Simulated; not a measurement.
# SnAu: how settings move the results, part 3 of 4

This session on SnAu sets out to relax the cell with several choices of k mesh.

DFT r2SCAN, scalar-relativistic, plane waves, PAW.

### Step 5. Relaxing with k mesh 3×3×2

The COD entry's cell or inner coordinates are ideal or old and differ from later refinements, so a difference from it is no clean test against experiment.

The input, input.yaml:

```yaml
crystal:
  lattice:
    - [4.3139984447, 0.0, 0.0]
    - [-2.1569992223, 3.736032245, 0.0]
    - [0.0, 0.0, 5.512]
  atoms:
    - { symbol: Sn, position: [0.3333333333, 0.6666666667, 0.25] }
    - { symbol: Sn, position: [0.6666666667, 0.3333333333, 0.75] }
    - { symbol: Au, position: [0.0, 0.0, 0.0] }
    - { symbol: Au, position: [0.0, 0.0, 0.5] }
basis:
  ecutwfc: 500
kpoints:
  mp_grid: { grid: [3, 3, 2] }
hamiltonian:
  xc: r2scan
scf:
  occupations: { method: gaussian, width: 0.1 }
output:
  forces: true
  stress: true
  eigenvalues: true
relax:
  adjacent_minimum: "off"
  f_tol: 0.01
  max_steps: 60
  cell: { stress_tol: 0.05 }
```

Run with:

```console
dft run input.yaml --threads 1 --pin off --max-ram 2560MiB --backend cpu --events-out ev --progress --plain --runs-dir out
```

Log:

```text
Warning: RAYON_NUM_THREADS=1 ignored (pool sized by the plan → 1); use --threads N
Engine: dft, x86_64-unknown-linux-gnu
Pseudopotentials: kind: paw
Pseudopotential: Sn, paw, valence charge 14, recommended cutoff 500 eV (meta_gga), Sn.paw
Pseudopotential: Au, paw, valence charge 19, recommended cutoff 500 eV (meta_gga), Au.paw
Functional definition: r2SCAN
  parameter k0 = 0.174
  parameter k1 = 0.065
  parameter a1 = 4.9479
  exchange = r2scan_x(k0 = k0, k1 = k1, a1 = a1)
  correlation = r2scan_c
Crystal: 4 atoms, lattice volume = 88.838 Å³
Basis set: ecut = 500 eV, 2247 PW (Γ), exchange–correlation on 128×128×180 points (64 copies of the dense FFT grid, shifted against one another)
Bands: 40, of which v1, the nominal top of the filled ones, is band 33 counted from 1 (32 counted from 0)
Symmetry: 24 space group operations
Space group: P63/mmc (ITA 194), of the structure as read, at distance tolerance 4.5e-5 Å
k-points: 6 of 18
Non-local potential: Sn, projectors of the file, l = 0: 2, l = 1: 2, l = 2: 2, l = 3: 2
Non-local potential: Au, projectors of the file, l = 0: 3, l = 1: 2, l = 2: 2, l = 3: 1
PAW form: soft (Blöchl's): semilocal exchange-correlation on the pseudo side does not see the compensation charge
PAW frozen core: Sn, regenerated for the run's functional (the file was generated under x = pbe(κ = 0.804, μ = 0.2195149727645171), c = pbe(β = 0.06672455060314922))
PAW frozen core: Au, regenerated for the run's functional (the file was generated under x = pbe(κ = 0.804, μ = 0.2195149727645171), c = pbe(β = 0.06672455060314922))
PAW one-centre angular grid: Sn, 590 points (default); XC on 249 of its mesh's 2787 points in the sphere
PAW one-centre angular grid: Au, 590 points (default); XC on 160 Gauss nodes
Initial density: superposition of atomic densities (neutral atoms: chi_scale 0, normalization atom), corrected by the library's trained network
Initial wavefunctions: pseudopotential atomic-orbital guess
Functional: x = r2scan, c = r2scan; τ floored in thin density (d = 2e-4 eV/Å³)
SCF iter   1: F=—  HF=-38404.523471 eV  |F-HF|=—  |Δ(HF+E_count)|=         —  Δρ=9.18e-3  dr2=8.27e-2  dr2_τ=2.17e-2  ethr=1.77e-3  ⟨swp⟩=6.0  Hψ=934  notcnv=0  defer=1
preconditioner: auto → LDOS  [insulator: Δε(μ)=0.610 eV  Ē_g=16.592 eV  σ=0.100 eV  W_gap=0.62  n_scr=22 (ndim 8)  ℏωp=27.9 eV  f_vac=0.023  D(μ)=2.02/eV (n_scr^D=8)  ε∞_Penn≈3.8  β→1.0]
SCF iter   2: F=—  HF=-38404.551350 eV  |F-HF|=—  |Δ(HF+E_count)|=   2.79e-2  Δρ=9.12e-3  dr2=7.05e-2  dr2_τ=1.19e-2  ethr=1.25e-4  ⟨swp⟩=2.0  Hψ=515  notcnv=0  defer=13
SCF iter   3: F=—  HF=-38404.531543 eV  |F-HF|=—  |Δ(HF+E_count)|=   1.98e-2  Δρ=8.38e-4  dr2=6.86e-4  dr2_τ=4.24e-5  ethr=1.07e-4  ⟨swp⟩=2.5  Hψ=394  notcnv=0  defer=13
SCF iter   4: F=—  HF=-38404.531759 eV  |F-HF|=—  |Δ(HF+E_count)|=   2.16e-4  Δρ=1.99e-4  dr2=2.18e-5  dr2_τ=1.03e-6  ethr=1.04e-6  ⟨swp⟩=2.5  Hψ=424  notcnv=0  defer=13
SCF iter   5: F=—  HF=-38404.531772 eV  |F-HF|=—  |Δ(HF+E_count)|=   1.30e-5  Δρ=5.46e-5  dr2=3.98e-6  dr2_τ=1.29e-7  ethr=3.31e-8  ⟨swp⟩=2.0  Hψ=376  notcnv=0  defer=13
SCF iter   6: F=—  HF=-38404.531771 eV  |F-HF|=—  |Δ(HF+E_count)|=   9.04e-7  Δρ=1.96e-5  dr2=2.89e-7  dr2_τ=6.31e-9  ethr=6.03e-9  ⟨swp⟩=2.0  Hψ=376  notcnv=0  defer=13
SCF iter   7: F=-38404.531771 eV  HF=-38404.531771 eV  |F-HF|=6.33e-9  |Δ(HF+E_count)|=   1.55e-7  Δρ=3.96e-6  dr2=1.61e-8  dr2_τ=3.55e-10  ethr=1.52e-10  ⟨swp⟩=10.0  Hψ=1128  notcnv=0
SCF 1 converged in 7 iterations: F = -38404.531771 eV  dr2 = 1.61e-8
relax step   1: F+E_penalty+E_count = -38404.53177116 eV  Δ(F+E_penalty+E_count) = +0.000e0 eV  max|allowed force component| = 5.551e-17 eV/Å  Δτ_max = 0.0000 Å  P = +4.471 GPa  Ω = 88.838 Å³  (7 SCF iters, dr2 threshold 1.00e-7 eV, accepted)
Crystal: 4 atoms, lattice volume = 95.985 Å³
Basis set: ecut = 500 eV, 2415 PW (Γ), exchange–correlation on 128×128×180 points (64 copies of the dense FFT grid, shifted against one another)
Initial density: handed on by an earlier stage of this run
Initial wavefunctions: those handed on with the density
iter 1 solved again at ethr=2.85e-4 eV; its pass at ethr=3.10e-3 eV (dr2=1.88e-1 eV) is discarded
SCF iter   1: F=—  HF=-38403.990080 eV  |F-HF|=—  |Δ(HF+E_count)|=         —  Δρ=1.11e-2  dr2=1.90e-1  dr2_τ=4.25e-1  ethr=2.85e-4  ⟨swp⟩=1.2  Hψ=1260  notcnv=0
preconditioner: auto → LDOS  [insulator: Δε(μ)=0.834 eV  Ē_g=16.030 eV  σ=0.100 eV  W_gap=0.85  n_scr=22 (ndim 8)  ℏωp=26.8 eV  f_vac=0.033  D(μ)=2.51/eV (n_scr^D=22)  ε∞_Penn≈3.8  β→1.0]
SCF iter   2: F=—  HF=-38404.593819 eV  |F-HF|=—  |Δ(HF+E_count)|=   6.04e-1  Δρ=9.26e-3  dr2=6.56e-2  dr2_τ=1.66e-2  ethr=2.85e-4  ⟨swp⟩=2.2  Hψ=470  notcnv=0
SCF iter   3: F=—  HF=-38404.579591 eV  |F-HF|=—  |Δ(HF+E_count)|=   1.42e-2  Δρ=1.57e-3  dr2=3.34e-3  dr2_τ=1.54e-4  ethr=9.94e-5  ⟨swp⟩=2.0  Hψ=482  notcnv=0  defer=7
SCF iter   4: F=—  HF=-38404.579408 eV  |F-HF|=—  |Δ(HF+E_count)|=   1.82e-4  Δρ=5.98e-4  dr2=5.67e-4  dr2_τ=9.81e-6  ethr=5.06e-6  ⟨swp⟩=2.5  Hψ=362  notcnv=0  defer=7
SCF iter   5: F=—  HF=-38404.579287 eV  |F-HF|=—  |Δ(HF+E_count)|=   1.21e-4  Δρ=2.68e-4  dr2=4.74e-5  dr2_τ=1.47e-6  ethr=8.60e-7  ⟨swp⟩=2.0  Hψ=375  notcnv=0  defer=7
SCF iter   6: F=—  HF=-38404.579274 eV  |F-HF|=—  |Δ(HF+E_count)|=   1.26e-5  Δρ=3.98e-5  dr2=2.35e-6  dr2_τ=6.32e-8  ethr=7.18e-8  ⟨swp⟩=2.0  Hψ=375  notcnv=0  defer=7
SCF iter   7: F=-38404.579274 eV  HF=-38404.579274 eV  |F-HF|=4.94e-8  |Δ(HF+E_count)|=   4.91e-7  Δρ=1.14e-5  dr2=1.14e-7  dr2_τ=8.55e-9  ethr=6.06e-10  ⟨swp⟩=9.2  Hψ=1149  notcnv=0
SCF 2 converged in 7 iterations: F = -38404.579274 eV  dr2 = 1.14e-7
relax step   2: F+E_penalty+E_count = -38404.57927371 eV  Δ(F+E_penalty+E_count) = -4.750e-2 eV  max|allowed force component| = 6.014e-17 eV/Å  Δτ_max = 0.0000 Å  P = -3.000 GPa  Ω = 95.985 Å³  energy of the carried Pulay correction = -1.482e-3 eV  (7 SCF iters, dr2 threshold 4.00e-7 eV, accepted)
Crystal: 4 atoms, lattice volume = 92.985 Å³
Basis set: ecut = 500 eV, 2355 PW (Γ), exchange–correlation on 128×128×180 points (64 copies of the dense FFT grid, shifted against one another)
iter 1 solved again at ethr=3.97e-5 eV; its pass at ethr=3.10e-3 eV (dr2=2.62e-2 eV) is discarded
SCF iter   1: F=—  HF=-38404.532623 eV  |F-HF|=—  |Δ(HF+E_count)|=         —  Δρ=4.02e-3  dr2=2.67e-2  dr2_τ=6.01e-2  ethr=3.97e-5  ⟨swp⟩=1.2  Hψ=1117  notcnv=0
preconditioner: auto → LDOS  [insulator: Δε(μ)=0.841 eV  Ē_g=16.219 eV  σ=0.100 eV  W_gap=0.83  n_scr=22 (ndim 8)  ℏωp=27.2 eV  f_vac=0.025  D(μ)=2.36/eV (n_scr^D=20)  ε∞_Penn≈3.8  β→1.0]
SCF iter   2: F=—  HF=-38404.614909 eV  |F-HF|=—  |Δ(HF+E_count)|=   8.23e-2  Δρ=2.50e-3  dr2=3.99e-3  dr2_τ=1.48e-3  ethr=3.97e-5  ⟨swp⟩=2.0  Hψ=450  notcnv=0
SCF iter   3: F=—  HF=-38404.614288 eV  |F-HF|=—  |Δ(HF+E_count)|=   6.21e-4  Δρ=6.29e-4  dr2=4.75e-4  dr2_τ=2.84e-5  ethr=6.04e-6  ⟨swp⟩=2.0  Hψ=431  notcnv=0
SCF iter   4: F=—  HF=-38404.614235 eV  |F-HF|=—  |Δ(HF+E_count)|=   5.30e-5  Δρ=1.80e-4  dr2=6.93e-5  dr2_τ=6.99e-7  ethr=7.20e-7  ⟨swp⟩=2.2  Hψ=287  notcnv=0
SCF iter   5: F=—  HF=-38404.614181 eV  |F-HF|=—  |Δ(HF+E_count)|=   5.32e-5  Δρ=8.25e-5  dr2=3.92e-6  dr2_τ=1.26e-7  ethr=1.05e-7  ⟨swp⟩=2.0  Hψ=387  notcnv=0
SCF iter   6: F=-38404.614181 eV  HF=-38404.614181 eV  |F-HF|=1.49e-7  |Δ(HF+E_count)|=   3.51e-7  Δρ=1.70e-5  dr2=1.32e-7  dr2_τ=9.76e-9  ethr=6.06e-10  ⟨swp⟩=4.7  Hψ=1110  notcnv=0
SCF 3 converged in 6 iterations: F = -38404.614181 eV  dr2 = 1.32e-7
relax step   3: F+E_penalty+E_count = -38404.61418123 eV  Δ(F+E_penalty+E_count) = -3.491e-2 eV  max|allowed force component| = 8.095e-17 eV/Å  Δτ_max = 0.0000 Å  P = -0.445 GPa  Ω = 92.985 Å³  energy of the carried Pulay correction = -8.810e-4 eV  (6 SCF iters, dr2 threshold 4.00e-7 eV, accepted)
Crystal: 4 atoms, lattice volume = 92.512 Å³
iter 1 solved again at ethr=8.80e-7 eV; its pass at ethr=3.10e-3 eV (dr2=5.81e-4 eV) is discarded
SCF iter   1: F=—  HF=-38404.611706 eV  |F-HF|=—  |Δ(HF+E_count)|=         —  Δρ=6.69e-4  dr2=6.96e-4  dr2_τ=2.85e-3  ethr=8.80e-7  ⟨swp⟩=3.0  Hψ=1129  notcnv=0
preconditioner: auto → LDOS  [insulator: Δε(μ)=0.790 eV  Ē_g=16.236 eV  σ=0.100 eV  W_gap=0.83  n_scr=22 (ndim 8)  ℏωp=27.3 eV  f_vac=0.026  D(μ)=2.36/eV (n_scr^D=20)  ε∞_Penn≈3.8  β→1.0]
SCF iter   2: F=—  HF=-38404.615304 eV  |F-HF|=—  |Δ(HF+E_count)|=   3.60e-3  Δρ=4.41e-4  dr2=1.30e-4  dr2_τ=4.10e-5  ethr=8.80e-7  ⟨swp⟩=2.0  Hψ=416  notcnv=0
SCF iter   3: F=—  HF=-38404.615264 eV  |F-HF|=—  |Δ(HF+E_count)|=   3.94e-5  Δρ=1.07e-4  dr2=1.14e-5  dr2_τ=7.20e-7  ethr=1.97e-7  ⟨swp⟩=2.0  Hψ=423  notcnv=0
SCF iter   4: F=—  HF=-38404.615264 eV  |F-HF|=—  |Δ(HF+E_count)|=   6.17e-7  Δρ=2.84e-5  dr2=1.60e-6  dr2_τ=2.84e-8  ethr=1.72e-8  ⟨swp⟩=2.5  Hψ=357  notcnv=0
SCF iter   5: F=-38404.615263 eV  HF=-38404.615263 eV  |F-HF|=6.46e-8  |Δ(HF+E_count)|=   5.23e-7  Δρ=1.58e-5  dr2=1.80e-7  dr2_τ=5.68e-9  ethr=6.06e-10  ⟨swp⟩=6.0  Hψ=1037  notcnv=0
SCF 4 converged in 5 iterations: F = -38404.615263 eV  dr2 = 1.80e-7
relax step   4: F+E_penalty+E_count = -38404.61526312 eV  Δ(F+E_penalty+E_count) = -1.082e-3 eV  max|allowed force component| = 6.939e-17 eV/Å  Δτ_max = 0.0000 Å  P = -0.010 GPa  Ω = 92.512 Å³  energy of the carried Pulay correction = -7.861e-4 eV  (5 SCF iters, dr2 threshold 4.00e-7 eV, accepted)
Initial wavefunctions: pseudopotential atomic-orbital guess (no wavefunctions were taken with the density)
iter 1 solved again at ethr=8.87e-8 eV; its pass at ethr=3.10e-3 eV (dr2=5.85e-5 eV) is discarded
SCF iter   1: F=—  HF=-38404.606368 eV  |F-HF|=—  |Δ(HF+E_count)|=         —  Δρ=1.17e-3  dr2=2.41e-5  dr2_τ=9.08e-6  ethr=8.87e-8  ⟨swp⟩=3.5  Hψ=1545  notcnv=0
preconditioner: auto → LDOS  [insulator: Δε(μ)=0.787 eV  Ē_g=16.235 eV  σ=0.100 eV  W_gap=0.83  n_scr=22 (ndim 8)  ℏωp=27.3 eV  f_vac=0.026  D(μ)=2.36/eV (n_scr^D=20)  ε∞_Penn≈3.8  β→1.0]
SCF iter   2: F=—  HF=-38404.616284 eV  |F-HF|=—  |Δ(HF+E_count)|=   9.92e-3  Δρ=3.12e-5  dr2=4.18e-7  dr2_τ=9.18e-8  ethr=3.66e-8  ⟨swp⟩=2.0  Hψ=425  notcnv=0
SCF iter   3: F=—  HF=-38404.616279 eV  |F-HF|=—  |Δ(HF+E_count)|=   5.51e-6  Δρ=1.07e-5  dr2=6.05e-8  dr2_τ=5.89e-9  ethr=6.34e-10  ⟨swp⟩=2.2  Hψ=426  notcnv=0
SCF iter   4: F=—  HF=-38404.616279 eV  |F-HF|=—  |Δ(HF+E_count)|=   3.54e-8  Δρ=2.82e-6  dr2=6.05e-9  dr2_τ=1.32e-9  ethr=9.17e-11  ⟨swp⟩=2.0  Hψ=425  notcnv=0
SCF iter   5: F=—  HF=-38404.616279 eV  |F-HF|=—  |Δ(HF+E_count)|=   2.41e-9  Δρ=9.19e-7  dr2=8.51e-10  dr2_τ=3.30e-11  ethr=9.17e-12  ⟨swp⟩=2.0  Hψ=392  notcnv=0
SCF iter   6: F=—  HF=-38404.616279 eV  |F-HF|=—  |Δ(HF+E_count)|=  2.98e-10  Δρ=2.44e-7  dr2=9.26e-11  dr2_τ=3.26e-12  ethr=1.29e-12  ⟨swp⟩=2.2  Hψ=330  notcnv=0
SCF iter   7: F=-38404.616279 eV  HF=-38404.616279 eV  |F-HF|=7.28e-12  |Δ(HF+E_count)|=  2.18e-11  Δρ=9.45e-8  dr2=4.30e-12  dr2_τ=9.77e-13  ethr=1.00e-12  ⟨swp⟩=5.2  Hψ=867  notcnv=0
SCF 5 converged in 7 iterations: F = -38404.616279 eV  dr2 = 4.30e-12
relax step   5: F+E_penalty+E_count = -38404.61627869 eV  Δ(F+E_penalty+E_count) = -1.016e-3 eV  max|allowed force component| = 5.320e-17 eV/Å  Δτ_max = 0.0000 Å  P = +0.001 GPa  Ω = 92.512 Å³  stress off target by 1.37e-2 GPa  SCF on the basis re-selected at this cell (its energy is not comparable with the rows above)  (7 SCF iters)
basis re-selected at this cell: Δ(F+E_penalty+E_count) = -1.016e-3 eV, ΔP = +0.011 GPa vs the last step (what re-selecting the basis moved, of the pressure what is left beyond the Pulay correction that the steps carried, after the strain that the cell walked since its last selection, with what the two solves' SCF thresholds leave and, on support functions, any second-order correction that the steps lacked; it is no measure of the basis error at this ecutwfc). This SCF's stress stands 1.37e-2 GPa from its target on what of the cell is left free (relax.cell.stress_tol is 5.00e-2 GPa) and its largest allowed force component is 5.32e-17 eV/Å (relax.f_tol is 1.00e-2 eV/Å): within both
SCF converged after 7 iterations
Free energy (F): -38404.616279 eV
Harris-Foulkes:  -38404.616279 eV  (|F-HF|=7.28e-12)
Internal energy: -38404.604500 eV  (E = F + TS)
E sigma→0 (E₀):  -38404.610389 eV
Entropy (-TS):   -0.011779 eV (-2.945 meV/atom)
Fermi energy:    14.083250 eV
--- Per-component energies (eV) ---
  E_band       = -832.331440
  E_kinetic    = 1582.168987
  E_local      = -6380.083959  (includes V_loc(G=0)·N_el)
  E_nonlocal   = 82.414729
  E_hartree    = 3064.352651
  E_xc         = -1186.258388
  E_vxc        = -824.984888  (∫ρ·V_xc dr)
  E_paw        = -27779.592732  (= ΣΔE_a)
  E_vpaw       = -1476.697340  (= ΣTr[D̂ρ^β])
  E_aug_tail   = 0.001476  (compensation charges beyond the density's cutoff)
  E_vtau       = 56.144228  (kinetic-family band-sum trace: ∫τ·v_τ [+ j·A + Jᵃ·Aᵃ] dr)
  E_ewald      = -7788.725256
  E_core_change = 1.117992  (= ΣΔE_core)
  E_smearing   = -0.011779  (= −TS)
  E_closure    = 0.000000  (closes the sum)
  Σ components = -38404.616279   (vs F -38404.616279, Δ=0.00e0)
--- Forces (eV/Å), atoms counted from 1 ---
  atom   1  Sn    -0.00000000     0.00000000     0.00000000
  atom   2  Sn     0.00000000     0.00000000     0.00000000
  atom   3  Au     0.00000000    -0.00000000     0.00000000
  atom   4  Au     0.00000000    -0.00000000     0.00000000
  max |Σ_I F_I| component: 9.25e-18 eV/Å
--- Stress (GPa, compression-positive) ---
        0.008712       0.000000       0.000000
        0.000000       0.008712       0.000000
        0.000000       0.000000      -0.013718
  P = ⅓ Tr σ = 0.0012 GPa (0.012 kbar)
--- Band table (eV; the first three rows and the last of 6) ---
  k-point 0: bands = ["-94.6551", "-94.6504", "-45.5722", "-45.4912", "-45.4912", "-45.4796", "-45.4796", "-45.4423", "-8.4957", "-8.4957", "-8.4955", "-8.4955", "-8.4887", "-8.4887", "-8.4483", "-8.4388", "-8.4387", "-8.4387", "2.6532", "7.0291", "7.2216", "7.3207", "7.5011", "7.5011", "8.3192", "8.3192", "8.8460", "8.8460", "9.6874", "9.6874", "12.3936", "14.9399", "14.9399", "17.2656", "17.2867", "17.4657", "17.4657", "17.9568", "20.0870", "20.0870"]
  k-point 1: bands = ["-94.6528", "-94.6528", "-45.5075", "-45.5075", "-45.4854", "-45.4854", "-45.4854", "-45.4854", "-8.4980", "-8.4980", "-8.4980", "-8.4980", "-8.4615", "-8.4615", "-8.4615", "-8.4615", "-8.4431", "-8.4431", "3.9313", "3.9313", "8.1905", "8.1905", "8.1905", "8.1905", "8.3389", "8.3389", "8.8097", "8.8097", "8.8097", "8.8097", "13.7929", "13.7929", "16.5708", "16.5708", "16.5708", "16.5708", "18.8863", "18.8863", "20.0075", "20.0075"]
  k-point 2: bands = ["-94.6551", "-94.6504", "-45.5721", "-45.4917", "-45.4913", "-45.4801", "-45.4797", "-45.4423", "-8.5040", "-8.4932", "-8.4891", "-8.4865", "-8.4821", "-8.4794", "-8.4531", "-8.4400", "-8.4376", "-8.4317", "3.9310", "5.6851", "7.0402", "7.5139", "7.9048", "8.2185", "8.6071", "8.9227", "9.0251", "9.5243", "9.6195", "9.6937", "10.5859", "12.1893", "12.7409", "14.0148", "15.2837", "18.0187", "18.4990", "18.9081", "19.2999", "19.6183"]
  k-point 5: bands = ["-94.6528", "-94.6528", "-45.5074", "-45.5074", "-45.4859", "-45.4859", "-45.4858", "-45.4858", "-8.4843", "-8.4843", "-8.4832", "-8.4832", "-8.4774", "-8.4774", "-8.4712", "-8.4712", "-8.4252", "-8.4252", "5.5204", "5.5204", "7.9594", "7.9594", "8.1766", "8.1766", "8.4373", "8.4373", "8.8867", "8.8867", "9.0349", "9.0349", "10.4491", "10.4491", "11.5363", "11.5363", "18.7180", "18.7180", "19.8334", "19.8334", "20.7432", "20.7432"]
--- Relaxed structure (4 steps of the walk, 4 accepted, 1 SCFs on fresh bases) ---
  F+E_penalty+E_count = -38404.61627869 eV   max|allowed force component| = 5.320e-17 eV/Å   (the final SCF, on the basis selected at the relaxed cell)
  cell:  # Å, volume = 92.5124 Å³
    - [4.308639361602062, -2.883159247096753e-11, 0.0]
    - [-2.154319680776062, 3.731391142907367, 0.0]
    - [0.0, 0.0, 5.754254191486887]
  atoms:
    - { symbol: Sn, position: [0.3333333333333333, 0.6666666666666666, 0.25] }
    - { symbol: Sn, position: [0.6666666666666665, 0.3333333333333333, 0.7499999999999999] }
    - { symbol: Au, position: [-3.543108456702292e-35, -6.900201359596988e-35, -1.1646891294068915e-35] }
    - { symbol: Au, position: [-1.6292548527647737e-35, -6.792805229472167e-35, 0.5] }
```

Wall time 21 s (1 thread of Intel Xeon Platinum 8259CL at 2.50GHz (Skylake/Cascade Lake), shared host); peak memory 0.61 GiB.

Step by step:

| step | energy from step 1 (eV/cell) | largest force component (eV/Å) | pressure (GPa) | volume (Å³) |
| --- | --- | --- | --- | --- |
| 1 | 0.0000 | 0.0000 | 4.47 | 88.84 |
| 2 | -0.0475 | 0.0000 | -3.00 | 95.99 |
| 3 | -0.0824 | 0.0000 | -0.44 | 92.99 |
| 4 | -0.0835 | 0.0000 | -0.01 | 92.51 |
| 5 | -0.0845 | 0.0000 | 0.00 | 92.51 |

Step 1 is the start. Step 5 repeats the geometry before it on a plane-wave basis chosen anew for that cell, so its energy need not be comparable with the rows above.

|  | before | after | change |
| --- | --- | --- | --- |
| a (Å) | 4.314 | 4.309 | -0.1 % |
| b (Å) | 4.314 | 4.309 | -0.1 % |
| c (Å) | 5.512 | 5.754 | +4.4 % |
| volume (Å³/atom) | 22.21 | 23.13 | +4.1 % |
| shortest distance (Å) | 2.756 | 2.874 | +4.3 % |
| space group (0.01 Å) | P6_3/mmc | P6_3/mmc | same |

Forces and stress were held to the start's 24 operations: a distortion of lower symmetry was not tested.

This run gives -9601.1526 eV/atom at zero smearing, volume 23.13 Å³/atom and no gap on the mesh.

(Part 3 of 4 ends here.)
